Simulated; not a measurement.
# IrOs: how the settings move a single-point run

Aim: see which settings change the result for IrOs, by how much, and at what cost.

Computed with an electronic-structure code (reference: DFT, PBEsol, all-electron PAW with datasets made for the crystal, scalar-relativistic, unless a step's input says otherwise).

1 further run of the same task is left out (it didn't finish). Runs told in other sessions of the task aren't counted.

## 1. The structure to begin with

The structure is hexagonal, space group P-6m2 (No. 187). The conventional cell has a = 2.744 Å, b = 2.744 Å, c = 4.361 Å, α = 90.00°, β = 90.00°, γ = 120.00°. Os (site symmetry -6m2) has 6 Ir at 2.70 Å and 6 Os at 2.74 Å in its first shell of neighbours. Ir (site symmetry -6m2) has 6 Os at 2.70 Å and 6 Ir at 2.74 Å in its first shell of neighbours.

Structure file:

```xyz
2
Lattice="2.7436 0.0000 0.0000 -1.3718 2.3760 0.0000 0.0000 0.0000 4.3609" Properties=species:S:1:pos:R:3 pbc="T T T"
Os    0.0000    0.0000    0.0000
Ir    0.0000    1.5840    2.1804
```

## 2. Baseline

Input file input.yaml:

```yaml
crystal:
  lattice:
    - [2.7436214815, 0.0, 0.0]
    - [-1.3718107407, 2.3760459013, 0.0]
    - [0.0, 0.0, 4.36088301]
  atoms:
    - { symbol: Os, position: [0.0, 0.0, 0.0] }
    - { symbol: Ir, position: [0.3333333333, 0.6666666667, 0.5] }
kpoints:
  mp_grid: { grid: [13, 13, 7] }
scf:
  occupations: { method: fermi_dirac, width: 0.05 }
hamiltonian:
  xc: pbesol
  pseudopotentials: { kind: all_electron, datasets: crystal }
output:
  forces: true
  stress: true
  eigenvalues: true
  efg: { contact_densities: true }
```

On the command line:

```sh
$ dft run input.yaml --threads 1 --pin off --max-ram 2048MiB --backend cpu --events-out ev --progress --plain --runs-dir out
```

The main lines of its log:

```text
[...]
Basis set: ecut = 480 eV, 687 PW (Γ), exchange–correlation on 40×40×64 points (8 copies of the dense FFT grid, shifted against one another)
[...]
k-points: 84 of 1183 (time reversal used)
[...]
SCF iter   1: F=—  HF=-954183.493522 eV  |F-HF|=—  |Δ(HF+E_count)|=         —  Δρ=1.24e-1  dr2=4.52e0  ethr=9.37e-3  ⟨swp⟩=2.2  Hψ=11681  notcnv=0
preconditioner: auto → Kerker (q_TF=auto, 2.967 Å⁻¹)  [metal: Δε(μ)=0.039 eV  Ē_g=9.687 eV  σ=0.050 eV  W_gap=0.19  n_scr=10 (ndim 8)  ℏωp=28.7 eV  f_vac=0.000  D(μ)=1.63/eV (n_scr^D=22)]
SCF iter   2: F=—  HF=-954182.688547 eV  |F-HF|=—  |Δ(HF+E_count)|=   8.05e-1  Δρ=7.70e-2  dr2=1.71e0  ethr=9.37e-3  ⟨swp⟩=2.0  Hψ=4872  notcnv=0
[...]
SCF iter  10: F=—  HF=-954182.109366 eV  |F-HF|=—  |Δ(HF+E_count)|=   1.21e-6  Δρ=4.19e-5  dr2=1.21e-6  ethr=8.10e-9  ⟨swp⟩=3.0  Hψ=5037  notcnv=0
SCF iter  11: F=-954182.109365 eV  HF=-954182.109365 eV  |F-HF|=2.68e-9  |Δ(HF+E_count)|=   1.76e-7  Δρ=5.86e-6  dr2=7.73e-9  ethr=2.57e-9  ⟨swp⟩=2.0  Hψ=4446  notcnv=0
[...]
SCF converged after 11 iterations
Free energy (F): -954182.109366 eV
[...]
E sigma→0 (E₀):  -954182.101190 eV
[...]
Fermi energy:    31.971807 eV
[...]
  P = ⅓ Tr σ = -6.6507 GPa (-66.507 kbar)
[...]
```

Run time: 41 s. Hardware: 1 thread of Arm Neoverse V2, shared host; peak memory 0.96 GiB.

## 3. Changing settings: preconditioner ldos, xc lda

input.yaml: that of step 2 with these lines changed.

```diff
@@ -12,4 +12,5 @@
   occupations: { method: fermi_dirac, width: 0.05 }
+  mixing: { preconditioner: ldos }
 hamiltonian:
-  xc: pbesol
+  xc: lda
   pseudopotentials: { kind: all_electron, datasets: crystal }
```

On the command line:

```sh
$ dft run input.yaml --threads 1 --pin off --max-ram 2048MiB --backend cpu --events-out ev --progress --plain --runs-dir out
```

The log of the run (excerpt; [...] marks lines left out):

```text
[...]
Os, Ir: output.efg is read without spin–orbit coupling, which moves field gradients at and beside such atoms by some per cent and up to a factor of two; PAW files take it under magnetization.noncollinear and magnetization.spin_orbit
[...]
Pseudopotentials: kind: all_electron
Pseudopotential: Os, paw, valence charge 30, recommended cutoff 480 eV (normal), Koelling and Harmon's equation, gaussian nucleus
Pseudopotential: Ir, paw, valence charge 17, recommended cutoff 480 eV (normal), Koelling and Harmon's equation, gaussian nucleus
Functional definition: SPW92
[...]
Crystal: 2 atoms, lattice volume = 28.428 Å³
Basis set: ecut = 480 eV, 687 PW (Γ)
Bands: 29, of which v1, the nominal top of the filled ones, is band 24 counted from 1 (23 counted from 0)
Symmetry: 12 space group operations
Space group: P-6m2 (ITA 187), of the structure as read, at distance tolerance 3.1e-5 Å
k-points: 84 of 1183 (time reversal used)
[...]
SCF iter   1: F=—  HF=-953915.738859 eV  |F-HF|=—  |Δ(HF+E_count)|=         —  Δρ=1.25e-1  dr2=4.56e0  ethr=9.44e-3  ⟨swp⟩=2.2  Hψ=11687  notcnv=0
[...]
SCF iter  10: F=-953914.194316 eV  HF=-953914.194316 eV  |F-HF|=3.03e-9  |Δ(HF+E_count)|=   3.98e-8  Δρ=2.95e-6  dr2=3.17e-9  ethr=2.05e-10  ⟨swp⟩=2.7  Hψ=4542  notcnv=0
[...]
SCF converged after 10 iterations
Free energy (F): -953914.194318 eV
[...]
E sigma→0 (E₀):  -953914.186018 eV
Entropy (-TS):   -0.016600 eV (-8.300 meV/atom)
Past the cutoff: the bands carry plane waves up to 1.75 times it, of which those up to 1.5 times it add -0.000702 eV an atom, each by itself; the spheres take 0.000704 eV an atom off the energy for waves past 1.75 times it
By the cutoff:   a pressure is off by up to 0.014 GPa (1.2 times the spheres' own share and the shells' term, over an atom's volume, and 0.004 GPa: a bound that held against runs at twice the plane waves)
Past the cutoffs: a stress includes 0.0142 GPa for waves and charges beyond them, in addition to the slope of what the spheres take
In the spheres:  the bands' charges fall short by 1.7e-6 e at most (sound up to 1e-3)
Fermi energy:    31.781717 eV
[...]
  The terms above E_closure are by the made datasets' own strengths, without shells solved beside the bands.
--- Forces (eV/Å), atoms counted from 1 ---
  atom   1  Os    -0.00000000     0.00000000     0.00000000
  atom   2  Ir     0.00000000    -0.00000000     0.00000000
[...]
--- Stress (GPa, compression-positive) ---
      -12.190574       0.000000       0.000000
       -0.000000     -12.190574       0.000000
        0.000000       0.000000     -12.765761
  P = ⅓ Tr σ = -12.3823 GPa (-123.823 kbar)
--- PAW observables at the nuclei: V_zz in 10²¹ V/m², potentials from the cell's mean, atoms counted from 1 ---
  atom   1  Os V_zz =    +7.297534   η = 0.0000   by run symmetry: allowed
            electrostatic potential = -15463.075445 V   contact ρ = 10266627.335629 e/Å³
  atom   2  Ir V_zz =    -6.948761   η = 0.0000   by run symmetry: allowed
            electrostatic potential = -15791.928270 V   contact ρ = 11117195.093777 e/Å³
--- Band table (eV; the first three rows and the last of 84) ---
[...]
```

Run time: 43 s. Hardware: 1 thread of Arm Neoverse V2, shared host; peak memory 0.96 GiB.

Total energies don't compare across a change of functional; the pressure goes from -6.7 to -12.4 GPa. At this fixed cell a lower pressure means that this functional prefers a smaller volume than the reference.

## 4. Side by side

| run | ending | energy change | pressure (GPa) | gap (eV) | force (eV/Å) | cycles | time |
| --- | --- | --- | --- | --- | --- | --- | --- |
| reference | converged | - | -6.7 | 0.00 | 0.00 | 11 | 41 s |
| 1: preconditioner ldos, xc lda | converged | not comparable | -12.4 | 0.00 | 0.00 | 10 | 43 s |

Residual by cycle in the longest SCF loop of each run; runs are numbered as in the table. The quantity is the density residual dr2, in eV.

| cycle | reference | run 1 |
| --- | --- | --- |
| 1 | 4.52 | 4.56 |
| 2 | 1.71 | 1.16 |
| 3 | 0.363 | 0.0523 |
| 4 | 0.01 | 0.0128 |
| 5 | 0.00241 | 9.7e-4 |
| 6 | 0.00199 | 2.6e-4 |
| 7 | 6.0e-5 | 1.0e-5 |
| 8 | 2.7e-5 | 2.3e-6 |
| 9 | 3.8e-6 | 9.7e-8 |
| 10 | 1.2e-6 | 3.2e-9 |
| 11 | 7.7e-9 | - |

**Reading.** After a change of functional the difference of the totals has no physical meaning; the pressure goes from -6.7 to -12.4 GPa. At this fixed cell a lower pressure means that this functional prefers a smaller volume than the reference.
